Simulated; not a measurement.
# GeH2 (singlet): one geometry, many settings at scale of all distances = 1.995

Aim: run GeH2 (singlet) at one geometry under a spread of methods and options, and see what each costs and gives.

Computed with an electronic-structure code, Gaussian basis. Level: the settings change from run to run.

17 further runs of the same task are left out: 3 for a mislabelled method, 11 that didn't finish, 3 set aside as unsound or not needed.

### Step 1. The geometry

The geometry derives from a PBE0/def2-TZVP stationary point (not a proven minimum). All distances are scaled together. No spin-orbit coupling is included. The filled d shell of Ge may be among the frozen orbitals whatever the setting's name suggests; the logs give the count.

3 atoms, charge 0, spin multiplicity 1.

Atoms are counted from 1 here; the program's logs count them from 0.

No contacts short enough for the rule that draws bonds.

### Step 2. BCCD/6-31G

in.yaml

```yaml
crystal:
  periodic: [false, false, false]
  atoms:
    - {symbol: Ge, position_ang: [0.000000, -0.060380, 0.000000]}
    - {symbol: H, position_ang: [0.000000, 2.175715, -2.261310]}
    - {symbol: H, position_ang: [0.000000, 2.175706, 2.261319]}
basis:
  gaussian: {orbitals: 6-31G}
magnetization: {spin_polarized: false}
hamiltonian: {xc: {name: B3LYP}}
correlation: {method: bccd, electrons: outside_noble_gas}
accuracy: high
scf: {lower_state_search: off}
```

On the command line:

```sh
dft run in.yaml --threads 1 --pin off --events-out ev --progress --plain --max-ram 2393MiB
```

Output, cut to the lines that bear on the results:

```text
Functional definition: B3LYP
  name "B3LYP"
  cite "Stephens, Devlin, Chabalowski & Frisch, J. Phys. Chem. 98, 11623 (1994) doi:10.1021/j100096a001"
  cite "Becke, Phys. Rev. A 38, 3098 (1988) doi:10.1103/PhysRevA.38.3098"
  cite "Lee, Yang & Parr, Phys. Rev. B 37, 785 (1988) doi:10.1103/PhysRevB.37.785"
  cite "Vosko, Wilk & Nusair, Can. J. Phys. 58, 1200 (1980) doi:10.1139/p80-159"
[...]
478 factors; integrals over basis functions are off by at most 4.0e-9 eV
[...]
mean field -56534.67683973 eV, -2077.6110532797 hartree, gradient 5.8e-9 eV, S^2 0.000000; 0 other end points of the search recorded, 0 dependent functions left out
14 core orbitals not correlated: weight in the atoms' cores, before any rotation towards them, 1.000 or more for the frozen orbitals, at most 0.000 for the correlated occupied ones
reference -56486.17649763 eV, -2075.8286985822 hartree; 3, 3 occupied and 16, 16 virtual orbitals, 478 factors
second order -3.19802331 eV of doubles, -0.33081533 eV of singles
cycle   1  -3.97811281 eV  change   -5.5e-1 eV  update   2.5e-1
[...]
cycle  30  -5.40571985 eV  change  -5.0e-11 eV  update  5.3e-10
WARN: these amplitudes may be one of several solutions (largest doubles amplitude 0.41, level shift 0.16 eV)
Total energy: -56491.58221747 eV, -2076.0273551225 hartree
Checks for a lower state left out: stability, starts, cluster_reference, orbital_swaps, neighbouring_geometries, increment
```

Wall time 1.8 s (1 thread of Intel Xeon Platinum 8259CL at 2.50GHz, shared host).

From the report: correlation -5.4057 eV; largest double amplitude 0.41. The report flags that the cluster equations may have other roots.

### Step 3. MP2 on UHF/cc-pVDZ

in.yaml

```yaml
crystal:
  periodic: [false, false, false]
  atoms:
    - {symbol: Ge, position_ang: [0.000000, -0.060380, 0.000000]}
    - {symbol: H, position_ang: [0.000000, 2.175715, -2.261310]}
    - {symbol: H, position_ang: [0.000000, 2.175706, 2.261319]}
basis:
  gaussian: {orbitals: cc-pVDZ}
magnetization: {spin_polarized: true, initial_magnetization: 0}
correlation: {method: mp2, electrons: valence}
output: {forces: true}
```

The command is unchanged.

Output, cut to the lines that bear on the results:

```text
Functional definition: HF
  name "HF"
  cite "Fock, Z. Phys. 61, 126 (1930) doi:10.1007/BF01340294"
  parent pbe
[...]
417 factors; integrals over basis functions are off by at most 2.1e-4 eV
[...]
mean field -56498.84825927 eV, -2076.2943772334 hartree, gradient 7.5e-8 eV, S^2 1.875077; 21 other end points of the search recorded, 0 dependent functions left out
9 core orbitals not correlated: weight in the atoms' cores, before any rotation towards them, 1.000 or more for the frozen orbitals, at most 0.000 for the correlated occupied ones
reference -56498.84825927 eV, -2076.2943772334 hartree; 8, 8 occupied and 20, 20 virtual orbitals, 417 factors
second order -1.56192854 eV of doubles, -0.00000000 eV of singles
[...]
Total energy: -56500.41018781 eV, -2076.3517770484 hartree
Atom 0 at     0.000000    -0.060380     0.000000 Å, force     0.000000     0.307697     0.000001 eV/Å
Atom 1 at     0.000000     2.175715    -2.261310 Å, force    -0.000000    -0.153849     0.155725 eV/Å
Atom 2 at     0.000000     2.175706     2.261319 Å, force     0.000000    -0.153848    -0.155725 eV/Å
Dipole moment:     0.000000    -0.110430    -0.000000 e Å
```

Wall time 7 s (1 thread of Intel Xeon Platinum 8259CL at 2.50GHz, shared host).

From the report: ⟨S²⟩ of the determinant 1.875 (pure singlet: 0.00). The determinant is far from a pure spin state, so its energy mixes those of several spin states (harmless only where they are near-degenerate, as at dissociation).

### Step 4. MP2 on UHF/cc-pVDZ

in.yaml, as its differences from that of step 3:

```diff
@@ -10,2 +10,2 @@
 correlation: {method: mp2, electrons: valence}
-output: {forces: true}
+accuracy: high
```

Launched as before.

Output, cut to the lines that bear on the results:

```text
Functional definition: HF
  name "HF"
  cite "Fock, Z. Phys. 61, 126 (1930) doi:10.1007/BF01340294"
  parent pbe
[...]
653 factors; integrals over basis functions are off by at most 4.4e-9 eV
[...]
mean field -56498.84826877 eV, -2076.2943775824 hartree, gradient 1.5e-8 eV, S^2 1.875078; 22 other end points of the search recorded, 0 dependent functions left out
9 core orbitals not correlated: weight in the atoms' cores, before any rotation towards them, 1.000 or more for the frozen orbitals, at most 0.000 for the correlated occupied ones
reference -56498.84826877 eV, -2076.2943775824 hartree; 8, 8 occupied and 20, 20 virtual orbitals, 653 factors
second order -1.56193047 eV of doubles, -0.00000000 eV of singles
Total energy: -56500.41019924 eV, -2076.3517774685 hartree
```

Wall time 8.5 s (1 thread of Intel Xeon Platinum 8259CL at 2.50GHz, shared host).

From the report: ⟨S²⟩ of the determinant 1.875 (pure singlet: 0.00). The determinant is far from a pure spin state, so its energy mixes those of several spin states (harmless only where they are near-degenerate, as at dissociation).

### Step 5. CISD/def2-mTZVP

in.yaml

```yaml
crystal:
  periodic: [false, false, false]
  atoms:
    - {symbol: Ge, position_ang: [0.000000, -0.060380, 0.000000]}
    - {symbol: H, position_ang: [0.000000, 2.175715, -2.261310]}
    - {symbol: H, position_ang: [0.000000, 2.175706, 2.261319]}
basis:
  gaussian: {orbitals: def2-mTZVP}
correlation: {active_space: {ras: {orbitals: [8, 0, 25], electrons: 16, max_holes: 2, max_particles: 2}, fixed_orbitals: true}}
scf: {lower_state_search: off}
output: {forces: true}
```

Launched as before.

Output, cut to the lines that bear on the results:

```text
Functional definition: HF
  name "HF"
  cite "Fock, Z. Phys. 61, 126 (1930) doi:10.1007/BF01340294"
  parent pbe
[...]
412 factors; integrals over basis functions are off by at most 1.7e-4 eV
[...]
mean field -56495.77479066 eV, -2076.1814293454 hartree, gradient 8.1e-7 eV, S^2 0.000000; 0 other end points of the search recorded, 0 dependent functions left out
reference -56495.77479066 eV, -2076.1814293454 hartree; 17, 17 occupied and 25, 25 virtual orbitals, 412 factors
state -56502.43796689 eV, -2076.4262965551 hartree
[...]
Total energy: -56502.43796689 eV, -2076.4262965551 hartree
Atom 0 at     0.000000    -0.060380     0.000000 Å, force     0.000000     2.121837     0.000004 eV/Å
Atom 1 at     0.000000     2.175715    -2.261310 Å, force    -0.000000    -1.060921     1.055460 eV/Å
Atom 2 at     0.000000     2.175706     2.261319 Å, force     0.000000    -1.060917    -1.055465 eV/Å
Dipole moment:    -0.000000    -0.723179    -0.000001 e Å
Checks for a lower state left out: starts, cluster_reference, orbital_swaps, neighbouring_geometries, increment
```

Run time: 3.6 s. Hardware: 1 thread of Intel Xeon Platinum 8259CL at 2.50GHz, shared host.

From the report: 14,961 determinants.

### Step 6. NEVPT4(SD)(2,3)/6-31G*

in.yaml

```yaml
crystal:
  periodic: [false, false, false]
  atoms:
    - {symbol: Ge, position_ang: [0.000000, -0.060380, 0.000000]}
    - {symbol: H, position_ang: [0.000000, 2.175715, -2.261310]}
    - {symbol: H, position_ang: [0.000000, 2.175706, 2.261319]}
basis:
  gaussian: {orbitals: "6-31G*"}
correlation: {method: fic_nevpt4_sd, electrons: outside_noble_gas, active_space: {window: {electrons: 2, orbitals: 3}, states: [{multiplicity: 1, weights: [0.5, 0.5]}]}}
```

Same command.

Output, cut to the lines that bear on the results:

```text
Functional definition: HF
  name "HF"
  cite "Fock, Z. Phys. 61, 126 (1930) doi:10.1007/BF01340294"
  parent pbe
[...]
601 factors; integrals over basis functions are off by at most 6.2e-8 eV
[...]
mean field -56487.80979091 eV, -2075.8887210034 hartree, gradient 4.2e-6 eV, S^2 0.000000; 5 other end points of the search recorded, 0 dependent functions left out; unrestricted orbitals would lower it
reference -56487.80979091 eV, -2075.8887210034 hartree; 17, 17 occupied and 22, 22 virtual orbitals, 601 factors
state -56490.01563856 eV, -2075.9697844091 hartree
state -56489.75167691 eV, -2075.9600839975 hartree
state -56490.01563856 eV, -2075.9697844091 hartree; corrected -56493.32754124 eV, -2076.0914945877 hartree
state -56489.75167691 eV, -2075.9600839975 hartree; corrected -56493.02568360 eV, -2076.0804015243 hartree
Total energy: -56493.17661242 eV, -2076.0859480560 hartree
```

Run time: 3 s. Hardware: 1 thread of Intel Xeon Platinum 8259CL at 2.50GHz, shared host.

From the report: 5 determinants; active occupations (of the averaged states) 1.13, 0.50, 0.37.

### Step 7. CCSDT(Q)/cc-pVDZ

in.yaml

```yaml
crystal:
  periodic: [false, false, false]
  atoms:
    - {symbol: Ge, position_ang: [0.000000, -0.060380, 0.000000]}
    - {symbol: H, position_ang: [0.000000, 2.175715, -2.261310]}
    - {symbol: H, position_ang: [0.000000, 2.175706, 2.261319]}
basis:
  gaussian: {orbitals: cc-pVDZ}
magnetization: {spin_polarized: false}
hamiltonian: {xc: {name: B3LYP}}
correlation: {method: ccsdt_q, electrons: outside_noble_gas}
accuracy: high
scf: {lower_state_search: off}
```

Launched as before.

Output, cut to the lines that bear on the results:

```text
Functional definition: B3LYP
  name "B3LYP"
  cite "Stephens, Devlin, Chabalowski & Frisch, J. Phys. Chem. 98, 11623 (1994) doi:10.1021/j100096a001"
  cite "Becke, Phys. Rev. A 38, 3098 (1988) doi:10.1103/PhysRevA.38.3098"
  cite "Lee, Yang & Parr, Phys. Rev. B 37, 785 (1988) doi:10.1103/PhysRevB.37.785"
  cite "Vosko, Wilk & Nusair, Can. J. Phys. 58, 1200 (1980) doi:10.1139/p80-159"
[...]
653 factors; integrals over basis functions are off by at most 4.4e-9 eV
[...]
mean field -56543.38290430 eV, -2077.9309952515 hartree, gradient 2.1e-8 eV, S^2 0.000000; 0 other end points of the search recorded, 0 dependent functions left out
14 core orbitals not correlated: weight in the atoms' cores, before any rotation towards them, 1.000 or more for the frozen orbitals, at most 0.000 for the correlated occupied ones
reference -56494.33439005 eV, -2076.1284955991 hartree; 3, 3 occupied and 20, 20 virtual orbitals, 653 factors
second order -4.02089265 eV of doubles, -0.34299400 eV of singles
cycle   1  -4.69796843 eV  change   -4.0e-1 eV  update   2.6e-1
[...]
cycle  37  -6.46264193 eV  change   4.9e-10 eV  update  2.8e-10
perturbative correction 0.16120754 eV, 0.0059242680 hartree
WARN: these amplitudes may be one of several solutions (largest doubles amplitude 0.43, level shift 0.05 eV)
Total energy: -56500.63582443 eV, -2076.3600690414 hartree
Checks for a lower state left out: stability, starts, cluster_reference, orbital_swaps, neighbouring_geometries, increment
```

Wall time 2.8 s (1 thread of Intel Xeon Platinum 8259CL at 2.50GHz, shared host).

From the report: correlation -6.3014 eV; T1 0.051; largest double amplitude 0.43. The orbitals are Kohn-Sham ones, so correlation energy and T1 don't compare with those on Hartree-Fock orbitals. The report flags that the cluster equations may have other roots.

### Step 8. CCSD(T) on RHF/x2c-TZVPPall

in.yaml

```yaml
crystal:
  periodic: [false, false, false]
  atoms:
    - {symbol: Ge, position_ang: [0.000000, -0.060380, 0.000000]}
    - {symbol: H, position_ang: [0.000000, 2.175715, -2.261310]}
    - {symbol: H, position_ang: [0.000000, 2.175706, 2.261319]}
basis:
  gaussian: {orbitals: x2c-TZVPPall}
magnetization: {spin_polarized: false}
hamiltonian: {pseudopotentials: {relativity: none}}
correlation: {method: ccsd_t, electrons: outside_noble_gas}
scf: {lower_state_search: full}
```

Same command.

Output, cut to the lines that bear on the results:

```text
Functional definition: HF
  name "HF"
  cite "Fock, Z. Phys. 61, 126 (1930) doi:10.1007/BF01340294"
  parent pbe
[...]
458 factors; integrals over basis functions are off by at most 1.4e-3 eV
[...]
mean field -56234.80228590 eV, -2066.5908666888 hartree, gradient 1.9e-6 eV, S^2 0.000000; 2 other end points of the search recorded, 0 dependent functions left out; unrestricted orbitals would lower it
[...]
unrestricted determinant -56238.59263829 eV, -2066.7301595699 hartree, S^2 1.8731
14 core orbitals not correlated: weight in the atoms' cores, before any rotation towards them, 1.000 or more for the frozen orbitals, at most 0.000 for the correlated occupied ones
reference -56234.80228590 eV, -2066.5908666888 hartree; 3, 3 occupied and 59, 59 virtual orbitals, 458 factors
second order -3.74448517 eV of doubles, -0.00000000 eV of singles
cycle   1  -4.41406419 eV  change   -6.7e-1 eV  update   2.1e-1
[...]
cycle  16  -5.64760749 eV  change   -1.6e-6 eV  update   2.1e-6
perturbative correction -0.50591042 eV, -0.0185918652 hartree
WARN: the results are in doubt because the basis set is contracted for relativity, which is off
Total energy: -56240.95580381 eV, -2066.8170043012 hartree
In doubt: the basis set is contracted for relativity, which is off
```

Wall time 18 s (1 thread of Intel Xeon Platinum 8259CL at 2.50GHz, shared host).

From the report: correlation -6.1535 eV; T1 0.093; largest double amplitude 0.32. Mind the lines of doubt at the end of the log.

### Step 9. CCSD on UHF/def2-mTZVP

in.yaml

```yaml
crystal:
  periodic: [false, false, false]
  atoms:
    - {symbol: Ge, position_ang: [0.000000, -0.060380, 0.000000]}
    - {symbol: H, position_ang: [0.000000, 2.175715, -2.261310]}
    - {symbol: H, position_ang: [0.000000, 2.175706, 2.261319]}
basis:
  gaussian: {orbitals: def2-mTZVP}
magnetization: {spin_polarized: true, initial_magnetization: 0}
correlation: {method: ccsd, electrons: outside_noble_gas}
output: {forces: true}
```

Same command.

Output, cut to the lines that bear on the results:

```text
Functional definition: HF
  name "HF"
  cite "Fock, Z. Phys. 61, 126 (1930) doi:10.1007/BF01340294"
  parent pbe
[...]
412 factors; integrals over basis functions are off by at most 1.7e-4 eV
[...]
mean field -56499.63461165 eV, -2076.3232751503 hartree, gradient 8.7e-7 eV, S^2 1.870471; 28 other end points of the search recorded, 0 dependent functions left out
determinant -56499.63461165 eV, -2076.3232751503 hartree, with singles and doubles -56501.29085715 eV, -2076.3841410498 hartree
determinant -56499.56162300 eV, -2076.3205928669 hartree, with singles and doubles -56501.16956322 eV, -2076.3796835801 hartree
determinant -56499.55951951 eV, -2076.3205155652 hartree, with singles and doubles -56501.17103639 eV, -2076.3797377179 hartree
determinant -56499.55605774 eV, -2076.3203883475 hartree, with singles and doubles -56501.16782809 eV, -2076.3796198152 hartree
[...]
14 core orbitals not correlated: weight in the atoms' cores, before any rotation towards them, 1.000 or more for the frozen orbitals, at most 0.000 for the correlated occupied ones
reference -56499.63461165 eV, -2076.3232751503 hartree; 3, 3 occupied and 25, 25 virtual orbitals, 412 factors
second order -1.17283939 eV of doubles, -0.00000000 eV of singles
cycle   1  -1.69122206 eV  change    2.4e-8 eV  update   4.0e-6
[...]
cycle  17  -1.69123387 eV  change   -7.6e-9 eV  update   3.5e-8
WARN: the results are in doubt because among natural orbitals full CI differs from the method by -0.182 eV
[...]
Total energy: -56501.32584552 eV, -2076.3854268486 hartree
Atom 0 at     0.000000    -0.060380     0.000000 Å, force    -0.000000     0.569264     0.000001 eV/Å
Atom 1 at     0.000000     2.175715    -2.261310 Å, force     0.000000    -0.284632     0.287334 eV/Å
Atom 2 at     0.000000     2.175706     2.261319 Å, force    -0.000000    -0.284631    -0.287335 eV/Å
Dipole moment:     0.000000    -0.200906    -0.000000 e Å
In doubt: among natural orbitals full CI differs from the method by -0.182 eV
```

Wall time 17 s (1 thread of Intel Xeon Platinum 8259CL at 2.50GHz, shared host).

From the report: ⟨S²⟩ of the determinant 1.870 (pure singlet: 0.00); correlation -1.6912 eV; T1 0.039; largest double amplitude 0.11. The determinant is far from a pure spin state, so its energy mixes those of several spin states (harmless only where they are near-degenerate, as at dissociation). The program marks this result as in doubt; its last lines say why.

### Step 10. CCSDT on UHF/def2-SVP

in.yaml, as its differences from that of step 9:

```diff
@@ -7,5 +7,6 @@
 basis:
-  gaussian: {orbitals: def2-mTZVP}
+  gaussian: {orbitals: def2-SVP}
 magnetization: {spin_polarized: true, initial_magnetization: 0}
-correlation: {method: ccsd, electrons: outside_noble_gas}
+correlation: {method: ccsdt, electrons: outside_noble_gas}
+scf: {omitted_lower_state_checks: [cluster_reference]}
 output: {forces: true}
```

Launched as before.

Output, cut to the lines that bear on the results:

```text
Functional definition: HF
  name "HF"
  cite "Fock, Z. Phys. 61, 126 (1930) doi:10.1007/BF01340294"
  parent pbe
[...]
614 factors; integrals over basis functions are off by at most 1.1e-7 eV
[...]
mean field -56492.49208667 eV, -2076.0607921986 hartree, gradient 2.4e-6 eV, S^2 1.875378; 22 other end points of the search recorded, 0 dependent functions left out
14 core orbitals not correlated: weight in the atoms' cores, before any rotation towards them, 1.000 or more for the frozen orbitals, at most 0.000 for the correlated occupied ones
reference -56492.49208667 eV, -2076.0607921986 hartree; 3, 3 occupied and 25, 25 virtual orbitals, 614 factors
second order -1.17339420 eV of doubles, -0.00000000 eV of singles
cycle   1  -1.48407669 eV  change   -3.1e-1 eV  update   5.5e-2
[...]
cycle   4  -1.89033659 eV  change    2.9e-8 eV  update   3.5e-8
[...]
Total energy: -56494.38242326 eV, -2076.1302607870 hartree
Atom 0 at     0.000000    -0.060380     0.000000 Å, force    -0.000000     0.818074     0.000002 eV/Å
Atom 1 at     0.000000     2.175715    -2.261310 Å, force     0.000000    -0.409038     0.412283 eV/Å
Atom 2 at     0.000000     2.175706     2.261319 Å, force     0.000000    -0.409036    -0.412284 eV/Å
Dipole moment:    -0.000000    -0.242791    -0.000000 e Å
Checks for a lower state left out: cluster_reference
```

Wall time 32 s (1 thread of Intel Xeon Platinum 8259CL at 2.50GHz, shared host).

From the report: ⟨S²⟩ of the determinant 1.875 (pure singlet: 0.00); correlation -1.8903 eV; T1 0.087; largest double amplitude 0.31. The determinant is far from a pure spin state, so its energy mixes those of several spin states (harmless only where they are near-degenerate, as at dissociation).

### Step 11. The runs in one table

Where basis and cores are those of an earlier FCI/cc-pVDZ run (-56500.7932 eV), and the state is the same kind, the miss against it is given. † marks a result that the program doubts.

| level | correlated | functions | energy (eV) | from FCI (meV) | time |
| --- | --- | --- | --- | --- | --- |
| BCCD/6-31G (on B3LYP orbitals) † | outside noble gas | 33 | -56491.5822 |  | 1.8 s |
| MP2 on UHF/cc-pVDZ | valence | 37 | -56500.4102 |  | 7 s |
| MP2 on UHF/cc-pVDZ | valence | 37 | -56500.4102 |  | 8.5 s |
| CISD/def2-mTZVP | valence | 42 | -56502.4380 |  | 3.6 s |
| NEVPT4(SD)(2,3)/6-31G* (mean of several states) | outside noble gas | 39 | -56493.1766 |  | 3 s |
| CCSDT(Q)/cc-pVDZ (on B3LYP orbitals) † | outside noble gas | 37 | -56500.6358 | 157.4 | 2.8 s |
| CCSD(T) on RHF/x2c-TZVPPall † | outside noble gas | 76 | -56240.9558 |  | 18 s |
| CCSD on UHF/def2-mTZVP † | outside noble gas | 42 | -56501.3258 |  | 17 s |
| CCSDT on UHF/def2-SVP | outside noble gas | 42 | -56494.3824 |  | 32 s |

### Step 12. Summary of results

| quantity | value |
| --- | --- |
| runs | 9 |
| quickest | BCCD/6-31G (on B3LYP orbitals) †, 1.8 s |
| slowest | CCSDT on UHF/def2-SVP, 32 s |

**Reading.** Total energies in different bases, with other cores or another treatment of relativity can't be set against each other. CCSDT on UHF/def2-SVP took 17 times as long as BCCD/6-31G (on B3LYP orbitals) †; the jobs differ in more than the method. Cores frozen from Kohn-Sham orbitals shift the total energy.
